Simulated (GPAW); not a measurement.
Runs of GPAW 26.7.0 on AlFe3B. It takes space group Pm-3m (No. 221, cubic). The conventional cell has a = 3.822 Å, b = 3.822 Å, c = 3.822 Å, α = 90.00°, β = 90.00°, γ = 90.00°. Fe (site symmetry 4/mmm) is surrounded by 2 B at 1.91 Å. Al (site symmetry m-3m) has 12 Fe at 2.70 Å as nearest neighbours. B (site symmetry m-3m) is surrounded by 6 Fe at 1.91 Å. The cell comes from a database or a generator and needn't be the stable form of this composition.

```csv
task,level,U,cell,k mesh,band path,band points,optimizer,fmax,max steps,gap on the mesh (eV),pressure (GPa),moment (μB),relaxed volume (Å³/atom)
band structure,PBEsol+U,Fe d U = 8 eV,as given,7 × 7 × 7,"GXMGRX,MR",60,-,-,-,-,42.1,9.26,-
band structure,PBEsol+U,Fe d U = 6 eV,as given,7 × 7 × 7,"GXMGRX,MR",60,-,-,-,-,30.8,8.58,-
band structure,PBEsol+U,Fe d U = 4 eV,as given,7 × 7 × 7,"GXMGRX,MR",60,-,-,-,-,17.9,(a),-
relaxation of cell and atoms,PBEsol,-,relaxed,6 × 6 × 6,-,-,BFGS,0.02 eV/Å,60,none,0.2,4.06,10.85
band structure,PBEsol+U,Fe d U = 3 eV,as given,7 × 7 × 7,"GXMGRX,MR",60,-,-,-,-,9.0,6.72,-
relaxation of cell and atoms,PBEsol+D3,-,relaxed,6 × 6 × 6,-,-,BFGS,0.02 eV/Å,60,none,0.0,4.01,(b)
band structure,PBEsol,-,as given,7 × 7 × 7,"GXMGRX,MR",60,-,-,-,-,-5.6,4.12,-
relaxation of cell and atoms,PBEsol+D4,-,relaxed,6 × 6 × 6,-,-,BFGS,0.02 eV/Å,60,none,0.0,4.02,10.70
relaxation of cell and atoms,PBEsol+D3(BJ)+ATM,-,relaxed,6 × 6 × 6,-,-,BFGS,0.02 eV/Å,60,none,0.0,4.01,10.67
band structure,PBEsol+U,Fe d U = 1 eV,as given,7 × 7 × 7,"GXMGRX,MR",60,-,-,-,-,-1.6,(c),-
relaxation of cell and atoms,PBEsol+D3(BJ),-,relaxed,6 × 6 × 6,-,-,BFGS,0.02 eV/Å,60,none,0.0,4.00,10.62
band structure,PBEsol+U,Fe d U = 2 eV,as given,7 × 7 × 7,"GXMGRX,MR",60,-,-,-,-,5.4,6.32,-
```

Alike in all rows: potentials or basis PAW data sets generated in the run's folder for this functional, pw; spin collinear, ferromagnetic start; cutoff (eV) 800; smearing fermi-dirac 0.05 eV.

Q: Fill in the values left out.

A: (a) 7.59; (b) 10.65; (c) 5.05.

Caveats: the U is typed as a test and isn't derived for this compound (some runs); each step starts from the last one's moments, so a moment once lost doesn't come back (some runs); the real-space grid changes only in steps as the cell moves (some runs); pairwise dispersion overbinds metals, which lowers pressure and volume (some runs); the pressure on the cell as given is tens of GPa (some runs).

A k mesh can miss the band edges.

A gap of «none» marks a metal or a gap under the smearing width.

Not every run made on this cell is shown here.

Run times: 12 timed runs behind this (inputs of 5 atoms) took 3.5 to 5 min of wall time each (median 4.2 min), on one thread of Arm Neoverse V2 or Intel Xeon Platinum 8259CL (Skylake/Cascade Lake). Among them: PBEsol band structure, 3.5 min; PBEsol cell relaxation, 3.8 min; PBEsol+U band structure (6 runs), 3.5 to 4.4 min each; PBEsol+D3 cell relaxation, 4.7 min; PBEsol+D3(BJ) cell relaxation, 4.7 min; PBEsol+D4 cell relaxation, 5 min. Each time covers all that its run computed. The hosts were shared with other jobs.
